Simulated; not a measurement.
**CH₅NOSi: inputs that go wrong**

3 inputs were typed for CH₅NOSi. Each is run as it stands; the log then has to tell whether the result can be used.

Computed with an electronic-structure code, Gaussian basis. Level: the settings change from run to run.

### 1 The molecule

The structure was relaxed beforehand with PBE0-D4 in a triple-zeta def2 set.

SMILES `O/C=N/[SiH3]`, 9 atoms, charge 0, spin multiplicity 1.

Atoms are counted from 1 here; the program's logs count them from 0.

Bond lengths: O1–C2 1.335 Å, O1–H5 0.969 Å, C2–N3 1.255 Å, C2–H6 1.096 Å, N3–Si4 1.727 Å, Si4–H7 1.494 Å, Si4–H8 1.484 Å, Si4–H9 1.484 Å. Angles: C2–O1–H5 106.6°, O1–C2–N3 123.3°, O1–C2–H6 109.7°, N3–C2–H6 126.9°, C2–N3–Si4 124.9°, N3–Si4–H7 112.0°, N3–Si4–H8 109.0°, N3–Si4–H9 109.0°, H7–Si4–H8 109.0°, H7–Si4–H9 109.0°, H8–Si4–H9 108.9°.

### 2 Attempt 1

Input file in.yaml:

```yaml
crystal:
  periodic: [false, false, false]
  atoms:
    - {symbol: O, position_ang: [-1.105379, 2.148010, 0.303039]}
    - {symbol: C, position_ang: [-0.408628, 1.018712, 0.452541]}
    - {symbol: N, position_ang: [-0.258706, 0.174446, -0.463546]}
    - {symbol: Si, position_ang: [0.632496, -1.297917, -0.315172]}
    - {symbol: H, position_ang: [-1.436138, 2.151433, -0.607680]}
    - {symbol: H, position_ang: [-0.009095, 0.962445, 1.471645]}
    - {symbol: H, position_ang: [1.218822, -1.462490, 1.049311]}
    - {symbol: H, position_ang: [-0.274120, -2.440366, -0.591783]}
    - {symbol: H, position_ang: [1.729348, -1.300574, -1.315454]}
basis:
  gaussian: {orbitals: def2-mTZVPP, point_charges: [{charge: 2.00, position_ang: [5.372, -0.821, 0.010]}]}
hamiltonian: {xc: {name: HF}}
correlation: {method: mp2, frozen_orbitals: {O: 9}}
output: {forces: true}
```

Launch:

```console
dft run in.yaml --threads 2 --pin off --events-out ev --progress --plain --max-ram 4352MiB
```

Output:

```text
Functional definition: HF
  name "HF"
  cite "Fock, Z. Phys. 61, 126 (1930) doi:10.1007/BF01340294"
  parent pbe
  exchange = exact_x
  correlation = 0
Error: "frozen_orbitals" has no count for C
```

Run time: 0.05 s. Hardware: 2 threads of Arm Neoverse V1, shared host.

**Diagnosis.** Refused before any calculation. Frozen orbitals are typed for one element alone, and the program wants a count for each. To mend it, leave frozen_orbitals out, or give every element a count that its core really has, and remove the point charge.

### 3 Attempt 2

Input file in.yaml:

```yaml
crystal:
  periodic: [false, false, false]
  atoms:
    - {symbol: O, position_ang: [-1.105379, 2.148010, 0.303039]}
    - {symbol: C, position_ang: [-0.408628, 1.018712, 0.452541]}
    - {symbol: N, position_ang: [-0.258706, 0.174446, -0.463546]}
    - {symbol: Si, position_ang: [0.632496, -1.297917, -0.315172]}
    - {symbol: H, position_ang: [-0.009095, 1.262445, 1.521645]}
    - {symbol: H, position_ang: [-0.009095, 0.962445, 1.471645]}
    - {symbol: H, position_ang: [1.218822, -1.462490, 1.049311]}
    - {symbol: H, position_ang: [-0.274120, -2.440366, -0.591783]}
    - {symbol: H, position_ang: [1.729348, -1.300574, -1.315454]}
basis:
  gaussian: {orbitals: cc-pVDZ}
hamiltonian: {xc: {name: B97M-V}}
accuracy: high
scf: {lower_state_search: full}
output: {forces: true}
```

The command is unchanged.

Output (excerpt; [...] marks lines left out):

```text
Functional definition: B97M-V
  name "B97M-V"
  cite "Mardirossian & Head-Gordon, J. Chem. Phys. 142, 074111 (2015) doi:10.1063/1.4907719"
  cite "Becke, J. Chem. Phys. 107, 8554 (1997) doi:10.1063/1.475007"
  cite "Vydrov & Van Voorhis, J. Chem. Phys. 133, 244103 (2010) doi:10.1063/1.3521275"
  # Of w^i u^j: cxij and so on, Table III.
[...]
  gx(w, u) = cx00 + cx01*u + cx02*u^2 + (cx10 + cx11*u)*w
  gss(w, u) = css00 + css02*u^2 + css10*w + (css32*w^3 + css42*w^4)*u^2
  gos(w, u) = cos00 + cos01*u + cos03*u^3 + cos10*w + cos32*w^3*u^2
[...]
      + integral(e_c_pw_mod_opposite_spin*gos(b97_w_opposite, b97_u_opposite)) + vv10(b, c)
1971 factors; integrals over basis functions are off by at most 3.8e-9 eV
[...]
mean field -12510.72809950 eV, -459.7607775806 hartree, gradient 1.8e-8 eV, S^2 0.000000; 0 other end points of the search recorded, 0 dependent functions left out
[...]
Total energy: -12510.72810448 eV, -459.7607777636 hartree
Atom 0 at    -1.105379     2.148010     0.303039 Å, force     3.524121    -4.497423     2.691935 eV/Å
Atom 1 at    -0.408628     1.018712     0.452541 Å, force    -9.279619     7.610796   -12.661423 eV/Å
Atom 2 at    -0.258706     0.174446    -0.463546 Å, force     1.478956    -1.340741     2.035588 eV/Å
Atom 3 at     0.632496    -1.297917    -0.315172 Å, force     0.364937    -0.812397    -0.286787 eV/Å
Atom 4 at    -0.009095     1.262445     1.521645 Å, force     1.174147   115.854854    22.091234 eV/Å
Atom 5 at    -0.009095     0.962445     1.471645 Å, force     2.576632  -116.650942   -14.033169 eV/Å
Atom 6 at     1.218822    -1.462490     1.049311 Å, force     0.075480     0.022213     0.226419 eV/Å
Atom 7 at    -0.274120    -2.440366    -0.591783 Å, force    -0.065670    -0.154796     0.008312 eV/Å
Atom 8 at     1.729348    -1.300574    -1.315454 Å, force     0.151015    -0.031564    -0.072109 eV/Å
Dipole moment:     0.449747    -0.369062     0.573634 e Å
```

Wall time 41 s (2 threads of Arm Neoverse V1, shared host); peak memory 0.44 GiB.

Diagnosis: The run converged, but a converged run isn't a right one. One atom was put on top of another. The shortest distance is 0.30 Å (H5–H6), against 0.97 Å in the relaxed molecule. Its energy is no property of the relaxed molecule. Cure: restore the atom's position.

### 4 Attempt 3

Input file in.yaml:

```yaml
crystal:
  periodic: [false, false, false]
  atoms:
    - {symbol: O, position_ang: [-1.153549, 2.157706, 0.284573]}
    - {symbol: C, position_ang: [-0.479019, 1.002804, 0.459422]}
    - {symbol: N, position_ang: [-0.273864, 0.176449, -0.463856]}
    - {symbol: Si, position_ang: [0.650001, -1.307616, -0.375133]}
    - {symbol: H, position_ang: [-1.414495, 2.122951, -0.591165]}
    - {symbol: H, position_ang: [0.026373, 0.983340, 1.443884]}
    - {symbol: H, position_ang: [1.173327, -1.487649, 1.016467]}
    - {symbol: H, position_ang: [-0.290608, -2.480722, -0.564037]}
    - {symbol: H, position_ang: [1.725472, -1.279342, -1.339571]}
basis:
  gaussian: {orbitals: STO-3G}
magnetization: {spin_polarized: true, initial_magnetization: 0}
hamiltonian: {xc: {name: HF}}
correlation: {method: mp2, frozen_orbitals: {O: 9}}
accuracy: high
output: {forces: true}
```

Same command.

Output:

```text
Functional definition: HF
  name "HF"
  cite "Fock, Z. Phys. 61, 126 (1930) doi:10.1007/BF01340294"
  parent pbe
  exchange = exact_x
  correlation = 0
Error: "frozen_orbitals" has no count for C
```

Wall time 0.05 s (2 threads of Arm Neoverse V1, shared host).

What is wrong: The program refused the input. Frozen orbitals are typed for one element alone, and the program wants a count for each. Its coordinates are also moved off the relaxed structure. Fix: leave frozen_orbitals out, or give every element a count that its core really has.

### 5 How the tries ended

```
attempt            level      ended                                                                                    cause    time
      1  MP2/def2-mTZVPP    refused  frozen orbitals are typed for one element alone, and the program wants a count for each  0.05 s
      2   B97M-V/cc-pVDZ  converged                                                       one atom was put on top of another    41 s
      3       MP2/STO-3G    refused  frozen orbitals are typed for one element alone, and the program wants a count for each  0.05 s
```

2 refused, 1 converged. A refusal costs next to no computing time. The dangerous case is the input that converges on a wrong geometry, charge, spin, basis or grid: often only a look at the input shows it.
